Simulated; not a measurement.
## ScCo: phonons with PBEsol+D3(BJ)-ATM+U

Crystal: ScCo.

```xyz
2
Lattice="3.1025 0.0000 0.0000 0.0000 3.1025 0.0000 0.0000 0.0000 3.1025" Properties=species:S:1:pos:R:3 pbc="T T T"
Co    0.0000    0.0000    0.0000
Sc    1.5512    1.5512    1.5512
```

The cell isn't the ideal one: volume scaled by 0.96.

* Program: an electronic-structure code
* Task: phonons
* Functional: PBEsol
* Dispersion: D3(BJ)-ATM
* Potentials or basis: built-in PAW
* Cutoff: 420 eV (not typed: the program's choice for these potentials)
* k mesh: 6 × 6 × 6
* Occupations: gaussian, width 0.01 eV
* Spin: collinear spin, ferromagnetic start
* Starting moments: [2.0, 0.0] μB
* Hubbard terms: Co d U = 5.3 eV, Sc d U = 8.0 eV
* Hubbard projectors: all-electron-ortho-atomic
* q mesh: 2 × 2 × 2
* Path: [["G", "X", "M", "G", "R", "X"], ["M", "R"]]
* Points for each segment of the path: 8
* Double counting: fll (the default)

The band gap on the k mesh is none (metal or under the smearing width), the net moment is 0.14 μB per cell and the absolute moment is 2.91 μB per cell. The site moments are Co +1.44; Sc -0.63 μB. The highest phonon frequency is 350 cm⁻¹.

Levels at points of the mesh, in eV from the Fermi level:
Spin up:
| k point | band 10 | band 11 | band 12 | band 13 | band 14 | band 15 | band 16 | band 17 | band 18 | band 19 |
| --- | --- | --- | --- | --- | --- | --- | --- | --- | --- | --- |
| (0.00, 0.00, 0.00) | -5.13 | -5.13 | -3.26 | -3.26 | -3.26 | 3.47 | 3.47 | 6.44 | 6.44 | 6.44 |
| (0.00, 0.00, -0.50) | -4.96 | -3.59 | -3.59 | -3.17 | -2.20 | -1.67 | 3.21 | 4.49 | 4.49 | 6.28 |
| (0.00, -0.50, -0.50) | -4.63 | -3.71 | -3.71 | -3.51 | 0.23 | 0.69 | 0.69 | 3.91 | 5.78 | 5.78 |
| (-0.50, 0.00, 0.00) | -4.96 | -3.59 | -3.59 | -3.17 | -2.20 | -1.67 | 3.21 | 4.49 | 4.49 | 6.28 |
| (-0.50, 0.00, -0.50) | -4.63 | -3.71 | -3.71 | -3.51 | 0.23 | 0.69 | 0.69 | 3.91 | 5.78 | 5.78 |
| (-0.50, -0.50, -0.50) | -4.26 | -4.26 | -3.49 | -3.49 | 1.45 | 1.45 | 1.45 | 5.59 | 7.28 | 7.28 |
Spin down:
```
              k point  band 11  band 12  band 13  band 14  band 15  band 16  band 17  band 18
   (0.00, 0.00, 0.00)    -2.11    -2.11    -1.39    -1.39     3.32     3.32     3.90     3.90
  (0.00, 0.00, -0.50)    -2.41    -2.41    -1.88     0.53     0.99     1.77     1.77     2.82
 (0.00, -0.50, -0.50)    -2.86    -2.86    -0.09    -0.09     2.41     2.62     2.72     3.47
  (-0.50, 0.00, 0.00)    -2.41    -2.41    -1.88     0.53     0.99     1.77     1.77     2.82
 (-0.50, 0.00, -0.50)    -2.86    -2.86    -0.09    -0.09     2.41     2.62     2.72     3.47
(-0.50, -0.50, -0.50)    -3.37    -1.19    -1.19    -1.19     2.76     2.76     5.29     5.29
```

Phonon frequencies in cm⁻¹ (negative: imaginary):
| q point | frequencies |
| --- | --- |
| (0.000, 0.000, 0.000) | 0 0 0 291 291 291 |
| (0.000, 0.000, -0.500) | 192 192 211 212 212 331 |
| (0.000, -0.500, -0.500) | 162 162 194 224 350 350 |
| (-0.500, -0.500, -0.500) | 44 44 44 320 320 320 |

Eigenvalues of the final occupation matrices:
```tsv
site	spin	trace	eigenvalues
site 1	1	4.81	0.96 0.96 0.96 0.96 0.96
site 1	2	3.20	0.24 0.24 0.91 0.91 0.91
site 2	1	0.28	0.05 0.05 0.06 0.06 0.06
site 2	2	1.40	0.23 0.23 0.31 0.31 0.31
```

Wall time 95 s on 1 thread of Intel(R) Xeon(R) CPU @ 2.80GHz (Skylake/Cascade Lake), on a shared host, peak memory 0.93 GiB.

Caveat: the magnetic or orbital state may not be the lowest; the q mesh is small, so phonon branches between its points and thermal values are rough; the U is typed as a test and isn't derived for this compound; the starting moments weren't kept. The state reached can hang on the start; a lower one may exist.
